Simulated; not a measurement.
# Mn3Al: energy against volume

Aim, for Mn3Al: follow the energy without spin against volume.

Computed with an electronic-structure code (DFT PBEsol, scalar-relativistic, plane waves, PAW, unless a step's input says otherwise).

## Step 1: The structure to begin with

It takes space group Fm-3m (No. 225, cubic). The conventional cell has a = 5.716 Å, b = 5.716 Å, c = 5.716 Å, α = 90.00°, β = 90.00°, γ = 90.00°. Around Mn (site symmetry -43m) lie 4 Al at 2.48 Å and 4 Mn at 2.48 Å. Around Mn (site symmetry m-3m) lie 8 Mn at 2.48 Å. Al (site symmetry m-3m) is surrounded by 8 Mn at 2.48 Å.

As a file:

```
Mn Al
1.0
     0.00000    2.85803    2.85803
     2.85803    0.00000    2.85803
     2.85803    2.85803    0.00000
Mn Al
3 1
Cartesian
  4.2870 4.2870 4.2870
  1.4290 1.4290 1.4290
  0.0000 0.0000 0.0000
  2.8580 2.8580 2.8580
```

Source of the structure: the Materials Project (structure only). It is taken as it stands there.

## Step 2: The base run, which the others are set against

The input, input.yaml:

```yaml
crystal:
  lattice:
    - [0.0, 2.858028, 2.858028]
    - [2.858028, 0.0, 2.858028]
    - [2.858028, 2.858028, 0.0]
  atoms:
    - { symbol: Mn, position: [0.75, 0.75, 0.75], spin: 1.05 }
    - { symbol: Mn, position: [0.25, 0.25, 0.25], spin: 1.05 }
    - { symbol: Mn, position: [0.0, 0.0, 0.0], spin: 0.97 }
    - { symbol: Al, position: [0.5, 0.5, 0.5] }
basis:
  ecutwfc: 420
kpoints:
  mp_grid: { grid: [12, 12, 12] }
hamiltonian:
  xc: pbesol
scf:
  occupations: { method: gaussian, width: 0.1 }
output:
  forces: true
  stress: true
  eigenvalues: true
  populations: true
magnetization:
  spin_polarized: true
```

Its results, from an earlier run: -3032.8070 eV/atom at zero smearing, pressure -2.70 GPa, largest force 0.000 eV/Å, no gap on the mesh, site moments Mn -1.14 (×2), Mn +2.31 μB, in 23 SCF cycles and 79 s.

## Step 3: V/V0 = 0.8, start: no spin polarisation

The input, input.yaml:

```yaml
crystal:
  lattice:
    - [0.0, 2.6531581702, 2.6531581702]
    - [2.6531581702, 0.0, 2.6531581702]
    - [2.6531581702, 2.6531581702, 0.0]
  atoms:
    - { symbol: Mn, position: [0.75, 0.75, 0.75] }
    - { symbol: Mn, position: [0.25, 0.25, 0.25] }
    - { symbol: Mn, position: [0.0, 0.0, 0.0] }
    - { symbol: Al, position: [0.5, 0.5, 0.5] }
basis:
  ecutwfc: 420
kpoints:
  mp_grid: { grid: [12, 12, 12] }
hamiltonian:
  xc: pbesol
scf:
  occupations: { method: gaussian, width: 0.1 }
  lower_state_search: "off"
output:
  forces: true
  stress: true
  eigenvalues: true
```

On the command line:

```
$ dft run input.yaml --threads 1 --pin off --max-ram 2560MiB --backend cpu --events-out ev --progress --plain --runs-dir out
```

Output, shortened:

```text
Warning: RAYON_NUM_THREADS=1 ignored (pool sized by the plan → 1); use --threads N
[...]
Pseudopotentials: kind: paw
Pseudopotential: Mn, paw, valence charge 15, recommended cutoff 420 eV (normal), Mn.paw
Pseudopotential: Al, paw, valence charge 3, recommended cutoff 420 eV (normal), Al.paw
Functional definition: PBEsol
[...]
Crystal: 4 atoms, lattice volume = 37.352 Å³
Basis set: ecut = 420 eV, 725 PW (Γ), exchange–correlation on 54×54×54 points (8 copies of the dense FFT grid, shifted against one another)
Bands: 29, of which v1, the nominal top of the filled ones, is band 24 counted from 1 (23 counted from 0)
Symmetry: 48 space group operations
Space group: Fm-3m (ITA 225), of the structure as read, at distance tolerance 3.3e-5 Å
k-points: 72 of 1728
[...]
SCF iter   1: F=—  HF=-12130.097514 eV  |F-HF|=—  |Δ(HF+E_count)|=         —  Δρ=4.65e-2  dr2=7.34e-1  ethr=1.77e-3  ⟨swp⟩=5.5  Hψ=8035  notcnv=0
[...]
SCF iter   8: F=-12130.052066 eV  HF=-12130.052066 eV  |F-HF|=3.41e-8  |Δ(HF+E_count)|=   5.22e-8  Δρ=9.71e-6  dr2=3.13e-8  ethr=2.08e-10  ⟨swp⟩=3.4  Hψ=7855  notcnv=0
[...]
SCF converged after 8 iterations
Free energy (F): -12130.052066 eV
[...]
E sigma→0 (E₀):  -12130.038288 eV
Entropy (-TS):   -0.027556 eV (-6.889 meV/atom)
Fermi energy:    21.411797 eV
[...]
--- Forces (eV/Å), atoms counted from 1 ---
  atom   1  Mn     0.00000000     0.00000000     0.00000000
  atom   2  Mn    -0.00000000     0.00000000     0.00000000
  atom   3  Mn    -0.00000000     0.00000000    -0.00000000
  atom   4  Al    -0.00000000    -0.00000000    -0.00000000
[...]
--- Stress (GPa, compression-positive) ---
       57.581288      -0.000000       0.000000
       -0.000000      57.581288      -0.000000
        0.000000       0.000000      57.581288
  P = ⅓ Tr σ = 57.5813 GPa (575.813 kbar)
--- Band table (eV; the first three rows and the last of 72) ---
[...]
```

Wall time 2.9 s (1 thread of Intel Xeon 6975P-C (Granite Rapids), shared host); peak memory 0.38 GiB.

Result: -3032.5096 eV/atom at zero smearing, pressure 57.58 GPa and no gap on the mesh.

## Step 4: V/V0 = 0.86, start: no spin polarisation

Changes to input.yaml since step 3:

```diff
@@ -2,5 +2,5 @@
   lattice:
-    - [0.0, 2.6531581702, 2.6531581702]
-    - [2.6531581702, 0.0, 2.6531581702]
-    - [2.6531581702, 2.6531581702, 0.0]
+    - [0.0, 2.7178947182, 2.7178947182]
+    - [2.7178947182, 0.0, 2.7178947182]
+    - [2.7178947182, 2.7178947182, 0.0]
   atoms:
```

On the command line:

```
$ dft run input.yaml --threads 1 --pin off --max-ram 2560MiB --backend cpu --events-out ev --progress --plain --runs-dir out
```

Output, shortened:

```text
Warning: RAYON_NUM_THREADS=1 ignored (pool sized by the plan → 1); use --threads N
[...]
Pseudopotentials: kind: paw
Pseudopotential: Mn, paw, valence charge 15, recommended cutoff 420 eV (normal), Mn.paw
Pseudopotential: Al, paw, valence charge 3, recommended cutoff 420 eV (normal), Al.paw
Functional definition: PBEsol
[...]
Crystal: 4 atoms, lattice volume = 40.154 Å³
Basis set: ecut = 420 eV, 749 PW (Γ), exchange–correlation on 54×54×54 points (8 copies of the dense FFT grid, shifted against one another)
Bands: 29, of which v1, the nominal top of the filled ones, is band 24 counted from 1 (23 counted from 0)
Symmetry: 48 space group operations
Space group: Fm-3m (ITA 225), of the structure as read, at distance tolerance 3.4e-5 Å
k-points: 72 of 1728
[...]
SCF iter   1: F=—  HF=-12130.809915 eV  |F-HF|=—  |Δ(HF+E_count)|=         —  Δρ=3.43e-2  dr2=4.29e-1  ethr=1.77e-3  ⟨swp⟩=5.3  Hψ=7776  notcnv=0
[...]
SCF iter   8: F=-12130.781775 eV  HF=-12130.781775 eV  |F-HF|=5.62e-9  |Δ(HF+E_count)|=   1.11e-8  Δρ=4.48e-6  dr2=7.24e-9  ethr=2.08e-10  ⟨swp⟩=4.1  Hψ=6810  notcnv=0
[...]
SCF converged after 8 iterations
Free energy (F): -12130.781775 eV
[...]
E sigma→0 (E₀):  -12130.766801 eV
Entropy (-TS):   -0.029949 eV (-7.487 meV/atom)
Fermi energy:    19.718779 eV
[...]
--- Forces (eV/Å), atoms counted from 1 ---
  atom   1  Mn     0.00000000     0.00000000    -0.00000000
  atom   2  Mn     0.00000000     0.00000000     0.00000000
  atom   3  Mn    -0.00000000    -0.00000000     0.00000000
  atom   4  Al    -0.00000000    -0.00000000    -0.00000000
[...]
--- Stress (GPa, compression-positive) ---
       27.614827      -0.000000       0.000000
       -0.000000      27.614827       0.000000
       -0.000000       0.000000      27.614827
  P = ⅓ Tr σ = 27.6148 GPa (276.148 kbar)
--- Band table (eV; the first three rows and the last of 72) ---
[...]
```

Run time: 3.5 s. Hardware: 1 thread of Intel Xeon 6975P-C (Granite Rapids), shared host; peak memory 0.38 GiB.

Read-out: -3032.6917 eV/atom at zero smearing, pressure 27.61 GPa and no gap on the mesh.

## Step 5: V/V0 = 0.92, start: no spin polarisation

Changes to input.yaml since step 4:

```diff
@@ -2,5 +2,5 @@
   lattice:
-    - [0.0, 2.7178947182, 2.7178947182]
-    - [2.7178947182, 0.0, 2.7178947182]
-    - [2.7178947182, 2.7178947182, 0.0]
+    - [0.0, 2.7796860978, 2.7796860978]
+    - [2.7796860978, 0.0, 2.7796860978]
+    - [2.7796860978, 2.7796860978, 0.0]
   atoms:
```

On the command line:

```
$ dft run input.yaml --threads 1 --pin off --max-ram 2560MiB --backend cpu --events-out ev --progress --plain --runs-dir out
```

Output, shortened:

```text
[...]
SCF converged after 8 iterations
Free energy (F): -12131.068315 eV
[...]
E sigma→0 (E₀):  -12131.052099 eV
Entropy (-TS):   -0.032431 eV (-8.108 meV/atom)
Fermi energy:    18.236811 eV
[...]
--- Forces (eV/Å), atoms counted from 1 ---
  atom   1  Mn    -0.00000000    -0.00000000     0.00000000
  atom   2  Mn    -0.00000000     0.00000000     0.00000000
  atom   3  Mn    -0.00000000     0.00000000    -0.00000000
  atom   4  Al    -0.00000000     0.00000000     0.00000000
[...]
--- Stress (GPa, compression-positive) ---
        6.366528      -0.000000       0.000000
       -0.000000       6.366528      -0.000000
       -0.000000       0.000000       6.366528
  P = ⅓ Tr σ = 6.3665 GPa (63.665 kbar)
--- Band table (eV; the first three rows and the last of 72) ---
[...]
```

It took 4.2 s on 1 thread of Intel Xeon 6975P-C (Granite Rapids), shared host; peak memory 0.38 GiB.

This run gives -3032.7630 eV/atom at zero smearing, pressure 6.37 GPa and no gap on the mesh.

## Step 6: V/V0 = 0.96, start: no spin polarisation

Changes to input.yaml since step 5:

```diff
@@ -2,5 +2,5 @@
   lattice:
-    - [0.0, 2.7796860978, 2.7796860978]
-    - [2.7796860978, 0.0, 2.7796860978]
-    - [2.7796860978, 2.7796860978, 0.0]
+    - [0.0, 2.8194012649, 2.8194012649]
+    - [2.8194012649, 0.0, 2.8194012649]
+    - [2.8194012649, 2.8194012649, 0.0]
   atoms:
@@ -23 +23,5 @@
   eigenvalues: true
+  write_density: true
+  write_potential: true
+  elf: true
+  volumetric_format: npy
```

On the command line:

```
$ dft run input.yaml --threads 1 --pin off --max-ram 2560MiB --backend cpu --events-out ev --progress --plain --runs-dir out
```

Output, shortened:

```text
Warning: RAYON_NUM_THREADS=1 ignored (pool sized by the plan → 1); use --threads N
[...]
Pseudopotentials: kind: paw
Pseudopotential: Mn, paw, valence charge 15, recommended cutoff 420 eV (normal), Mn.paw
Pseudopotential: Al, paw, valence charge 3, recommended cutoff 420 eV (normal), Al.paw
Functional definition: PBEsol
[...]
Crystal: 4 atoms, lattice volume = 44.823 Å³
Basis set: ecut = 420 eV, 893 PW (Γ), exchange–correlation on 54×54×54 points (8 copies of the dense FFT grid, shifted against one another)
Bands: 29, of which v1, the nominal top of the filled ones, is band 24 counted from 1 (23 counted from 0)
Symmetry: 48 space group operations
Space group: Fm-3m (ITA 225), of the structure as read, at distance tolerance 3.6e-5 Å
k-points: 72 of 1728
[...]
SCF iter   1: F=—  HF=-12131.095891 eV  |F-HF|=—  |Δ(HF+E_count)|=         —  Δρ=2.14e-2  dr2=1.67e-1  ethr=1.77e-3  ⟨swp⟩=5.2  Hψ=7311  notcnv=0
[...]
SCF iter   7: F=-12131.078162 eV  HF=-12131.078162 eV  |F-HF|=1.75e-8  |Δ(HF+E_count)|=   1.53e-7  Δρ=5.70e-6  dr2=2.20e-8  ethr=2.08e-10  ⟨swp⟩=8.1  Hψ=13381  notcnv=0
[...]
SCF converged after 7 iterations
Free energy (F): -12131.078162 eV
[...]
E sigma→0 (E₀):  -12131.061082 eV
Entropy (-TS):   -0.034160 eV (-8.540 meV/atom)
Fermi energy:    17.347396 eV
[...]
--- Forces (eV/Å), atoms counted from 1 ---
  atom   1  Mn     0.00000000     0.00000000    -0.00000000
  atom   2  Mn     0.00000000     0.00000000    -0.00000000
  atom   3  Mn    -0.00000000     0.00000000     0.00000000
  atom   4  Al    -0.00000000     0.00000000     0.00000000
[...]
--- Stress (GPa, compression-positive) ---
       -4.272980      -0.000000       0.000000
       -0.000000      -4.272980       0.000000
       -0.000000       0.000000      -4.272980
  P = ⅓ Tr σ = -4.2730 GPa (-42.730 kbar)
--- Band table (eV; the first three rows and the last of 72) ---
[...]
```

It took 5.8 s on 1 thread of Intel Xeon 6975P-C (Granite Rapids), shared host; peak memory 0.39 GiB.

The maps below are laid out on this run's own conventional cell (a, b, c = 5.639, 5.639, 5.639 Å).

Density in a lattice plane of the grid's cell (edges 5.64 and 5.64 Å, at 0.000 of the third edge), which holds Mn and Al.

Ten even steps from ' ' (0.06 e/Å³) to '@' (28.17 e/Å³):
```
**==..                                      ..==
....                                          ..
                                                
                                                
                                                
                                                
                                                
                      ......                    
                    ..==**==..                  
                    --##@@##--                  
                    ..==**==..                  
                      ......                    
                                                
                                                
                                                
                                                
                                                
....                                          ..
**==..                                      ..==
@@##--                                      --##
```
Columns run along the first of these edges and rows up along the second, over one cell in 24 and 20 even steps from the bottom left corner. Atoms in the plane (fractional): Mn at (0.00, 0.00), Mn at (0.50, 0.50), Al at (0.00, 0.50), Al at (0.50, 0.00).

ELF in the same plane.

Values, 12 rows by 12 columns:
```
0.63 0.42 0.20 0.48 0.53 0.19 0.04 0.19 0.53 0.48 0.20 0.42
0.13 0.20 0.40 0.45 0.50 0.53 0.49 0.53 0.50 0.45 0.39 0.20
0.45 0.48 0.45 0.41 0.45 0.48 0.45 0.48 0.45 0.40 0.45 0.48
0.49 0.53 0.50 0.45 0.40 0.20 0.13 0.20 0.39 0.45 0.50 0.53
0.04 0.19 0.53 0.48 0.20 0.42 0.63 0.42 0.20 0.48 0.53 0.19
0.08 0.04 0.49 0.45 0.13 0.63 0.91 0.63 0.13 0.45 0.49 0.04
0.04 0.19 0.53 0.48 0.20 0.42 0.63 0.42 0.20 0.48 0.53 0.19
0.49 0.53 0.50 0.45 0.39 0.20 0.13 0.20 0.40 0.45 0.50 0.53
0.45 0.48 0.45 0.40 0.45 0.48 0.45 0.48 0.45 0.41 0.45 0.48
0.13 0.20 0.39 0.45 0.50 0.53 0.49 0.53 0.50 0.45 0.40 0.20
0.63 0.42 0.20 0.48 0.53 0.19 0.04 0.19 0.53 0.48 0.20 0.42
0.91 0.63 0.13 0.45 0.49 0.04 0.08 0.04 0.49 0.45 0.13 0.63
```
Columns run along the first of these edges and rows up along the second, over one cell in 12 and 12 even steps from the bottom left corner. Atoms in the plane (fractional): Mn at (0.00, 0.00), Mn at (0.50, 0.50), Al at (0.00, 0.50), Al at (0.50, 0.00).

Both are smooth fields of the valence electrons: close to the nuclei they are not physical.

Maxima of ELF outside the ion cores: 0.55 beside Al, off the lines to its neighbours, 1.1 Å from Al.

Read-out: -3032.7653 eV/atom at zero smearing, pressure -4.27 GPa and no gap on the mesh.

## Step 7: V/V0 = 1.04, start: no spin polarisation

Changes to input.yaml since step 6:

```diff
@@ -2,5 +2,5 @@
   lattice:
-    - [0.0, 2.8194012649, 2.8194012649]
-    - [2.8194012649, 0.0, 2.8194012649]
-    - [2.8194012649, 2.8194012649, 0.0]
+    - [0.0, 2.8956379446, 2.8956379446]
+    - [2.8956379446, 0.0, 2.8956379446]
+    - [2.8956379446, 2.8956379446, 0.0]
   atoms:
@@ -23,5 +23 @@
   eigenvalues: true
-  write_density: true
-  write_potential: true
-  elf: true
-  volumetric_format: npy
```

On the command line:

```
$ dft run input.yaml --threads 1 --pin off --max-ram 2560MiB --backend cpu --events-out ev --progress --plain --runs-dir out
```

Output, shortened:

```text
Warning: RAYON_NUM_THREADS=1 ignored (pool sized by the plan → 1); use --threads N
[...]
Pseudopotentials: kind: paw
Pseudopotential: Mn, paw, valence charge 15, recommended cutoff 420 eV (normal), Mn.paw
Pseudopotential: Al, paw, valence charge 3, recommended cutoff 420 eV (normal), Al.paw
Functional definition: PBEsol
[...]
Crystal: 4 atoms, lattice volume = 48.558 Å³
Basis set: ecut = 420 eV, 941 PW (Γ), exchange–correlation on 60×60×60 points (8 copies of the dense FFT grid, shifted against one another)
Bands: 29, of which v1, the nominal top of the filled ones, is band 24 counted from 1 (23 counted from 0)
Symmetry: 48 space group operations
Space group: Fm-3m (ITA 225), of the structure as read, at distance tolerance 3.6e-5 Å
k-points: 72 of 1728
[...]
SCF iter   1: F=—  HF=-12130.804620 eV  |F-HF|=—  |Δ(HF+E_count)|=         —  Δρ=1.82e-2  dr2=1.18e-1  ethr=1.77e-3  ⟨swp⟩=4.9  Hψ=7174  notcnv=0
[...]
SCF iter   7: F=-12130.787451 eV  HF=-12130.787451 eV  |F-HF|=1.55e-8  |Δ(HF+E_count)|=   3.43e-7  Δρ=6.43e-6  dr2=2.09e-8  ethr=2.08e-10  ⟨swp⟩=3.3  Hψ=8405  notcnv=0
[...]
SCF converged after 7 iterations
Free energy (F): -12130.787451 eV
[...]
E sigma→0 (E₀):  -12130.768536 eV
Entropy (-TS):   -0.037829 eV (-9.457 meV/atom)
Fermi energy:    15.765871 eV
[...]
--- Forces (eV/Å), atoms counted from 1 ---
  atom   1  Mn    -0.00000000     0.00000000    -0.00000000
  atom   2  Mn    -0.00000000     0.00000000     0.00000000
  atom   3  Mn    -0.00000000     0.00000000     0.00000000
  atom   4  Al    -0.00000000     0.00000000     0.00000000
[...]
--- Stress (GPa, compression-positive) ---
      -19.512160      -0.000000      -0.000000
        0.000000     -19.512160       0.000000
       -0.000000       0.000000     -19.512160
  P = ⅓ Tr σ = -19.5122 GPa (-195.122 kbar)
--- Band table (eV; the first three rows and the last of 72) ---
[...]
```

It took 4.7 s on 1 thread of Intel Xeon 6975P-C (Granite Rapids), shared host; peak memory 0.4 GiB.

Result: -3032.6921 eV/atom at zero smearing, pressure -19.51 GPa and no gap on the mesh.

## Step 8: V/V0 = 1.1, start: no spin polarisation

Changes to input.yaml since step 7:

```diff
@@ -2,5 +2,5 @@
   lattice:
-    - [0.0, 2.8956379446, 2.8956379446]
-    - [2.8956379446, 0.0, 2.8956379446]
-    - [2.8956379446, 2.8956379446, 0.0]
+    - [0.0, 2.9502854738, 2.9502854738]
+    - [2.9502854738, 0.0, 2.9502854738]
+    - [2.9502854738, 2.9502854738, 0.0]
   atoms:
```

On the command line:

```
$ dft run input.yaml --threads 1 --pin off --max-ram 2560MiB --backend cpu --events-out ev --progress --plain --runs-dir out
```

Output, shortened:

```text
[...]
SCF converged after 7 iterations
Free energy (F): -12130.375847 eV
[...]
E sigma→0 (E₀):  -12130.355465 eV
Entropy (-TS):   -0.040765 eV (-10.191 meV/atom)
Fermi energy:    14.725182 eV
[...]
--- Forces (eV/Å), atoms counted from 1 ---
  atom   1  Mn     0.00000000    -0.00000000     0.00000000
  atom   2  Mn     0.00000000    -0.00000000     0.00000000
  atom   3  Mn    -0.00000000     0.00000000     0.00000000
  atom   4  Al    -0.00000000     0.00000000     0.00000000
[...]
--- Stress (GPa, compression-positive) ---
      -27.121757       0.000000      -0.000000
       -0.000000     -27.121757      -0.000000
       -0.000000      -0.000000     -27.121757
  P = ⅓ Tr σ = -27.1218 GPa (-271.218 kbar)
--- Band table (eV; the first three rows and the last of 72) ---
[...]
```

Wall time 3.7 s (1 thread of Intel Xeon 6975P-C (Granite Rapids), shared host); peak memory 0.4 GiB.

This run gives -3032.5889 eV/atom at zero smearing, pressure -27.12 GPa and no gap on the mesh.

## Step 9: V/V0 = 1.18, start: no spin polarisation

Changes to input.yaml since step 8:

```diff
@@ -2,5 +2,5 @@
   lattice:
-    - [0.0, 2.9502854738, 2.9502854738]
-    - [2.9502854738, 0.0, 2.9502854738]
-    - [2.9502854738, 2.9502854738, 0.0]
+    - [0.0, 3.0201405076, 3.0201405076]
+    - [3.0201405076, 0.0, 3.0201405076]
+    - [3.0201405076, 3.0201405076, 0.0]
   atoms:
```

On the command line:

```
$ dft run input.yaml --threads 1 --pin off --max-ram 2560MiB --backend cpu --events-out ev --progress --plain --runs-dir out
```

Output, shortened:

```text
Warning: RAYON_NUM_THREADS=1 ignored (pool sized by the plan → 1); use --threads N
[...]
Pseudopotentials: kind: paw
Pseudopotential: Mn, paw, valence charge 15, recommended cutoff 420 eV (normal), Mn.paw
Pseudopotential: Al, paw, valence charge 3, recommended cutoff 420 eV (normal), Al.paw
Functional definition: PBEsol
[...]
Crystal: 4 atoms, lattice volume = 55.095 Å³
Basis set: ecut = 420 eV, 1067 PW (Γ), exchange–correlation on 60×60×60 points (8 copies of the dense FFT grid, shifted against one another)
Bands: 29, of which v1, the nominal top of the filled ones, is band 24 counted from 1 (23 counted from 0)
Symmetry: 48 space group operations
Space group: Fm-3m (ITA 225), of the structure as read, at distance tolerance 3.8e-5 Å
k-points: 72 of 1728
[...]
SCF iter   1: F=—  HF=-12129.679183 eV  |F-HF|=—  |Δ(HF+E_count)|=         —  Δρ=2.03e-2  dr2=1.90e-1  ethr=1.77e-3  ⟨swp⟩=4.4  Hψ=6913  notcnv=0
[...]
SCF iter   7: F=-12129.659107 eV  HF=-12129.659107 eV  |F-HF|=1.73e-8  |Δ(HF+E_count)|=   2.78e-7  Δρ=5.09e-6  dr2=2.24e-8  ethr=2.08e-10  ⟨swp⟩=3.5  Hψ=8734  notcnv=0
[...]
SCF converged after 7 iterations
Free energy (F): -12129.659107 eV
[...]
E sigma→0 (E₀):  -12129.636657 eV
Entropy (-TS):   -0.044901 eV (-11.225 meV/atom)
Fermi energy:    13.496820 eV
[...]
--- Forces (eV/Å), atoms counted from 1 ---
  atom   1  Mn     0.00000000     0.00000000     0.00000000
  atom   2  Mn    -0.00000000     0.00000000    -0.00000000
  atom   3  Mn    -0.00000000     0.00000000    -0.00000000
  atom   4  Al    -0.00000000     0.00000000     0.00000000
[...]
--- Stress (GPa, compression-positive) ---
      -33.812988       0.000000       0.000000
       -0.000000     -33.812988       0.000000
        0.000000      -0.000000     -33.812988
  P = ⅓ Tr σ = -33.8130 GPa (-338.130 kbar)
--- Band table (eV; the first three rows and the last of 72) ---
[...]
```

It took 5.5 s on 1 thread of Intel Xeon 6975P-C (Granite Rapids), shared host; peak memory 0.4 GiB.

Read-out: -3032.4092 eV/atom at zero smearing, pressure -33.81 GPa and no gap on the mesh.

## Step 10: The sweep of the volume side by side

The cell is scaled evenly at fixed fractional positions; V0 is the volume of the base cell. Start: no spin polarisation.

```
V/V0  energy above the lowest (meV/atom)  pressure (GPa)
0.80                                 256            57.6
0.86                                73.6            27.6
0.92                                2.25             6.4
0.96                                0.00            -4.3
1.00                                25.5           -12.8
1.04                                73.1           -19.5
1.10                                 176           -27.1
1.18                                 356           -33.8
```

## Step 11: Results

```
                                  quantity        value
lowest point, start “no spin polarisation”  V/V0 = 0.96
```

**Reading.** For the start “no spin polarisation” the lowest point lies at V/V0 = 0.96. The pressure passes through zero near V/V0 = 0.944, about 11.02 Å³/atom. The base cell is magnetic, so this curve without spin is not the ground state's. 
